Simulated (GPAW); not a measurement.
# Ti3Ag (Pm-3m) in GPAW: a series of runs, part 2 of 2

GPAW 26.7.0. Earlier steps stand in the parts before.

## (3) Relaxation of cell and atoms, PBEsol, target pressure 2 GPa, at which the enthalpy is minimised

run.py reads:

```python
from ase import Atoms
from ase.filters import FrechetCellFilter
from ase.io import write
from ase.optimize import BFGS
from ase.units import GPa
from gpaw import GPAW, PW, setup_paths

setup_paths.insert(0, '.')

atoms = Atoms(['Ag', 'Ti', 'Ti', 'Ti'],
              cell=[[4.098807, 0.0, 0.0],
                    [0.0, 4.098807, 0.0],
                    [0.0, 0.0, 4.098807]],
              scaled_positions=[[0.0, 0.0, 0.0],
                                [0.0, 0.5, 0.5],
                                [0.5, 0.0, 0.5],
                                [0.5, 0.5, 0.0]],
              pbc=True)

calc = GPAW(mode=PW(600),
            xc='PBEsol',
            kpts={'size': (6, 6, 6), 'gamma': True},
            occupations={'name': 'fermi-dirac', 'width': 0.05},
            nbands=48,
            convergence={'density': 1e-05, 'forces': 0.0001},
            maxiter=150,
            txt='gpaw.txt')
atoms.calc = calc
opt = BFGS(FrechetCellFilter(atoms, scalar_pressure=2 * GPa), trajectory='relax.traj', logfile='-')
done = opt.run(fmax=0.02, steps=60)
calc.write('gs.gpw')
write('result.traj', atoms)
print('Converged:', done)
print('Cell:', atoms.cell.cellpar().round(4))
print('Volume:', round(atoms.get_volume(), 4))
print(atoms.get_scaled_positions().round(5))
```

Potentials or basis: PAW data sets generated in the run's folder for this functional, pw.

The run is started by

```bash
$ gpaw-setup -f PBEsol Ag Ti
$ OMP_NUM_THREADS=1 python run.py
```

gpaw.txt:

```text
__  _  _
 | _ |_)|_||  |
 |__||  | ||/\| - 26.7.0

Input parameters:
  mode=PW(ecut=600.0),
  convergence={'density': 1e-05, 'forces': 0.0001},
  kpts=MonkhorstPack(size=(6, 6, 6), gamma=True),
  maxiter=150,
  nbands=48,
  occupations=Occupations(name='fermi-dirac', width=0.05),
  xc=XC(name='PBEsol')

Diagonalizing LCAO Hamiltonian
Converting LCAO to pw mode
    .---------.
   /|         |
  / |         |
 *  |         |
 | Ti         |
 |  .-Ti------.
 | /    Ti   /
 |/         /
 Ag--------*

Atoms  # Å, Bohr magnetons
|   | symbol |        x |        y |        z |    initial magnetic moments |
|---|--------|----------|----------|----------|-----------------------------|
| 0 |     Ag | 0.000000 | 0.000000 | 0.000000 | ( 0.0000,  0.0000,  0.0000) |
| 1 |     Ti | 0.000000 | 2.049403 | 2.049403 | ( 0.0000,  0.0000,  0.0000) |
| 2 |     Ti | 2.049403 | 0.000000 | 2.049403 | ( 0.0000,  0.0000,  0.0000) |
| 3 |     Ti | 2.049403 | 2.049403 | 0.000000 | ( 0.0000,  0.0000,  0.0000) |

Unit cell  # Å
| periodic |        x |        y |        z |  lengths |    angles |
|----------|----------|----------|----------|----------|-----------|
|      yes | 4.098807 | 0.000000 | 0.000000 | 4.098807 | 90.000000 |
|      yes | 0.000000 | 4.098807 | 0.000000 | 4.098807 | 90.000000 |
|      yes | 0.000000 | 0.000000 | 4.098807 | 4.098807 | 90.000000 |

Number of symmetries: 48
Symmetry operations  # r_c * U_cc + t_c -> r_c
|    | kind |            matrix            |
|----|------|------------------------------|
|  0 |  E   |  1, 0, 0,  0, 1, 0,  0, 0, 1 |
|  1 |  σ   |  1, 0, 0,  0, 1, 0,  0, 0,-1 |
|  2 |  σ   |  1, 0, 0,  0, 0, 1,  0, 1, 0 |
|  3 |  C4  |  1, 0, 0,  0, 0, 1,  0,-1, 0 |
|  4 |  C4  |  1, 0, 0,  0, 0,-1,  0, 1, 0 |
|  5 |  σ   |  1, 0, 0,  0, 0,-1,  0,-1, 0 |
|  6 |  σ   |  1, 0, 0,  0,-1, 0,  0, 0, 1 |
|  7 |  C2  |  1, 0, 0,  0,-1, 0,  0, 0,-1 |
|  8 |  σ   |  0, 1, 0,  1, 0, 0,  0, 0, 1 |
[... 232 lines left out ...]
No gap
No difference between direct/indirect transitions

Stress tensor  # eV/Ang^3
|         x |         y |        z |
[... 320 lines left out ...]
|    | kind |            matrix            |
|----|------|------------------------------|
|  0 |  E   |  1, 0, 0,  0, 1, 0,  0, 0, 1 |
|  1 |  σ   |  1, 0, 0,  0, 1, 0,  0, 0,-1 |
|  2 |  σ   |  1, 0, 0,  0, 0, 1,  0, 1, 0 |
|  3 |  C4  |  1, 0, 0,  0, 0, 1,  0,-1, 0 |
|  4 |  C4  |  1, 0, 0,  0, 0,-1,  0, 1, 0 |
|  5 |  σ   |  1, 0, 0,  0, 0,-1,  0,-1, 0 |
|  6 |  σ   |  1, 0, 0,  0,-1, 0,  0, 0, 1 |
|  7 |  C2  |  1, 0, 0,  0,-1, 0,  0, 0,-1 |
|  8 |  σ   |  0, 1, 0,  1, 0, 0,  0, 0, 1 |
[... 231 lines left out ...]
No gap
No difference between direct/indirect transitions

Stress tensor  # eV/Ang^3
|         x |         y |         z |
|-----------|-----------|-----------|
| -0.015938 | -0.000000 |  0.000000 |
| -0.000000 | -0.015938 |  0.000000 |
|  0.000000 |  0.000000 | -0.015938 |

Forces  # eV/Ang
|        x |        y |        z |
|----------|----------|----------|
|  0.00000 | -0.00000 | -0.00000 |  # Ag   0
| -0.00000 |  0.00000 |  0.00000 |  # Ti   1
|  0.00000 |  0.00000 |  0.00000 |  # Ti   2
|  0.00000 |  0.00000 | -0.00000 |  # Ti   3
[... 8 lines left out ...]
Atoms  # Å, Bohr magnetons
|   | symbol |         x |         y |         z |    initial magnetic moments |
|---|--------|-----------|-----------|-----------|-----------------------------|
| 0 |     Ag |  0.000000 |  0.000000 | -0.000000 | ( 0.0000,  0.0000,  0.0000) |
| 1 |     Ti | -0.000000 |  2.006797 |  2.006797 | ( 0.0000,  0.0000,  0.0000) |
| 2 |     Ti |  2.006797 | -0.000000 |  2.006797 | ( 0.0000,  0.0000,  0.0000) |
| 3 |     Ti |  2.006797 |  2.006797 | -0.000000 | ( 0.0000,  0.0000,  0.0000) |

Unit cell  # Å
| periodic |         x |         y |         z |  lengths |    angles |
|----------|-----------|-----------|-----------|----------|-----------|
|      yes |  4.013594 | -0.000000 | -0.000000 | 4.013594 | 90.000000 |
|      yes | -0.000000 |  4.013594 |  0.000000 | 4.013594 | 90.000000 |
|      yes |  0.000000 | -0.000000 |  4.013594 | 4.013594 | 90.000000 |

Number of symmetries: 48
Symmetry operations  # r_c * U_cc + t_c -> r_c
|    | kind |            matrix            |
|----|------|------------------------------|
|  0 |  E   |  1, 0, 0,  0, 1, 0,  0, 0, 1 |
|  1 |  σ   |  1, 0, 0,  0, 1, 0,  0, 0,-1 |
|  2 |  σ   |  1, 0, 0,  0, 0, 1,  0, 1, 0 |
|  3 |  C4  |  1, 0, 0,  0, 0, 1,  0,-1, 0 |
|  4 |  C4  |  1, 0, 0,  0, 0,-1,  0, 1, 0 |
|  5 |  σ   |  1, 0, 0,  0, 0,-1,  0,-1, 0 |
|  6 |  σ   |  1, 0, 0,  0,-1, 0,  0, 0, 1 |
|  7 |  C2  |  1, 0, 0,  0,-1, 0,  0, 0,-1 |
|  8 |  σ   |  0, 1, 0,  1, 0, 0,  0, 0, 1 |
[... 174 lines left out ...]
SCF iterations
|iter     | |      energy | eigst |  dens |force |
|---------|-|-------------|-------|-------|------|
|iter:   1| |  -24.727865 | -2.21 |       |      |
|iter:   2| |  -24.727176 | -4.42 | -2.56 |      |
|iter:   3| |  -24.725366c| -4.06 | -2.62 |      |
|iter:   4| |  -24.725372c| -5.55 | -3.47 |      |
|iter:   5| |  -24.725388c| -6.14 | -3.65 |      |
|iter:   6| |  -24.725403c| -6.11 | -3.83 |      |
|iter:   7| |  -24.725403c| -7.51c| -4.82 |      |
|iter:   8| |  -24.725404c| -7.90c| -5.15c|      |
|iter:   9| |  -24.725404c| -8.10c| -5.99c|-24.61c|

Converged in 9 steps
Energy contributions relative to reference atoms: (reference = -214122.210520)
[... 40 lines left out ...]
No gap
No difference between direct/indirect transitions

Stress tensor  # eV/Ang^3
|         x |         y |         z |
|-----------|-----------|-----------|
| -0.012280 | -0.000000 |  0.000000 |
| -0.000000 | -0.012280 |  0.000000 |
|  0.000000 |  0.000000 | -0.012280 |

Forces  # eV/Ang
|        x |        y |        z |
|----------|----------|----------|
|  0.00000 |  0.00000 |  0.00000 |  # Ag   0
|  0.00000 |  0.00000 | -0.00000 |  # Ti   1
|  0.00000 |  0.00000 | -0.00000 |  # Ti   2
| -0.00000 | -0.00000 |  0.00000 |  # Ti   3

# Writing to gs.gpw (mode='')
```

stdout:

```text
Step          Energy          fmax
BFGS:    0      -23.858423        0.815391
BFGS:    1      -23.882555        0.709514
BFGS:    2      -23.943581        0.055609
BFGS:    3      -23.945452        0.003282
Converged: True
Cell: [ 4.0136  4.0136  4.0136 90.     90.     90.    ]
Volume: 64.6548
[[0.  0.  0. ]
 [0.  0.5 0.5]
 [0.5 0.  0.5]
 [0.5 0.5 0. ]]
```

Wall time 2.7 min (1 thread of Arm Neoverse V2, shared host); peak memory 0.29 GiB.

Results:

```
Free energy                                            : -24.7525 eV
Relaxed volume                                         : 16.16 Å³/atom
Relaxed cell                                           : a = 4.014 Å, b = 4.014 Å, c = 4.014 Å, α = 90.00°, β = 90.00°, γ = 90.00°
Space group after relaxing (to 0.05 Å)                 : Pm-3m (No. 221)
Energy change on relaxing (the enthalpy is what falls) : -9.2 meV/atom
Ionic steps                                            : 4
Pressure after relaxing                                : 2.0 GPa
Band gap on the k mesh                                 : none (metal or under the smearing width)
```

The path:
```
step  energy change (eV)  largest force (eV/Å)  pressure (GPa)  volume (Å³)
   1              0.0000                0.0000           -5.59        68.86
   2             -0.0170                0.0000           -4.66        68.26
   3             -0.0317                0.0000            2.55        64.38
   4             -0.0368                0.0000            1.97        64.65
```

Final structure:
```yaml
crystal:
  lattice:
    - [4.01359, 0.00000, 0.00000]
    - [0.00000, 4.01359, 0.00000]
    - [0.00000, 0.00000, 4.01359]
  atoms:
    - { symbol: Ag, position: [0.00000, 0.00000, 0.00000] }
    - { symbol: Ti, position: [0.00000, 0.50000, 0.50000] }
    - { symbol: Ti, position: [0.50000, 0.00000, 0.50000] }
    - { symbol: Ti, position: [0.50000, 0.50000, 0.00000] }
```

Caveat: the real-space grid changes only in steps as the cell moves.

## (4) Relaxation of cell and atoms, PBEsol, target pressure 5 GPa, at which the enthalpy is minimised

run.py: that of step 3 with these lines changed.

```diff
@@ -28,3 +28,3 @@
 atoms.calc = calc
-opt = BFGS(FrechetCellFilter(atoms, scalar_pressure=2 * GPa), trajectory='relax.traj', logfile='-')
+opt = BFGS(FrechetCellFilter(atoms, scalar_pressure=5 * GPa), trajectory='relax.traj', logfile='-')
 done = opt.run(fmax=0.02, steps=60)
```

The run is started by

```bash
$ gpaw-setup -f PBEsol Ag Ti
$ OMP_NUM_THREADS=1 python run.py
```

It took 2.8 min on 1 thread of Arm Neoverse V2, shared host; peak memory 0.25 GiB.

The run converged. Its results:

```yaml
Free_energy: -24.7179 eV
Relaxed_volume: 15.83 Å³/atom
Relaxed_cell: a = 3.986 Å, b = 3.986 Å, c = 3.986 Å, α = 90.00°, β = 90.00°, γ = 90.00°
Space_group_after_relaxing_to_0.05_Å: Pm-3m (No. 221)
Energy_change_on_relaxing_the_enthalpy_is_what_falls: -0.7 meV/atom
Ionic_steps: 4
Pressure_after_relaxing: 4.9 GPa
Band_gap_on_the_k_mesh: none (metal or under the smearing width)
```

The path:
```
step  energy change (eV)  largest force (eV/Å)  pressure (GPa)  volume (Å³)
   1              0.0000                0.0000           -5.59        68.86
   2             -0.0228                0.0000           -4.28        68.03
   3              0.0149                0.0000            6.04        62.86
   4             -0.0028                0.0000            4.92        63.33
```

Final structure:
```xyz
4
Lattice="3.9860 0.0000 0.0000 0.0000 3.9860 0.0000 0.0000 0.0000 3.9860" Properties=species:S:1:pos:R:3 pbc="T T T"
Ag    0.0000    0.0000    0.0000
Ti    0.0000    1.9930    1.9930
Ti    1.9930    0.0000    1.9930
Ti    1.9930    1.9930    0.0000
```

Levels at points of the mesh, in eV from the Fermi level:
```tsv
k point	band 22	band 23	band 24	band 25	band 26	band 27	band 28	band 29	band 30	band 31
(0.00, 0.00, 0.00)	-3.12	-0.58	-0.58	-0.58	-0.01	-0.01	2.54	2.54	2.54	2.69
(0.50, 0.00, 0.00)	-3.92	-1.87	-0.72	-0.70	-0.70	0.90	0.90	0.95	1.16	1.80
(0.50, 0.50, 0.00)	-2.48	-2.48	-1.16	-0.80	-0.38	-0.15	-0.15	1.17	1.17	1.76
(0.50, 0.50, 0.50)	-1.08	-1.08	-1.08	0.23	0.23	0.23	0.73	0.73	0.73	0.97
```

Caveat: the real-space grid changes only in steps as the cell moves.

## (5) Overview

| cell | target pressure | gap on the mesh (eV) | pressure (GPa) |
| --- | --- | --- | --- |
| relaxed | - | none | 0.0 |
| relaxed to 2 GPa | 2 GPa | none | 2.0 |
| relaxed to 5 GPa | 5 GPa | none | 4.9 |

Alike in all rows: task relaxation of cell and atoms; level PBEsol; potentials or basis PAW data sets generated in the run's folder for this functional, pw; no spin polarisation; k mesh 6 × 6 × 6; cutoff (eV) 600; smearing fermi-dirac 0.05 eV.

Caveats: the real-space grid changes only in steps as the cell moves.

Total energies depend on the potentials used, so only differences within one code and one set of settings carry meaning.
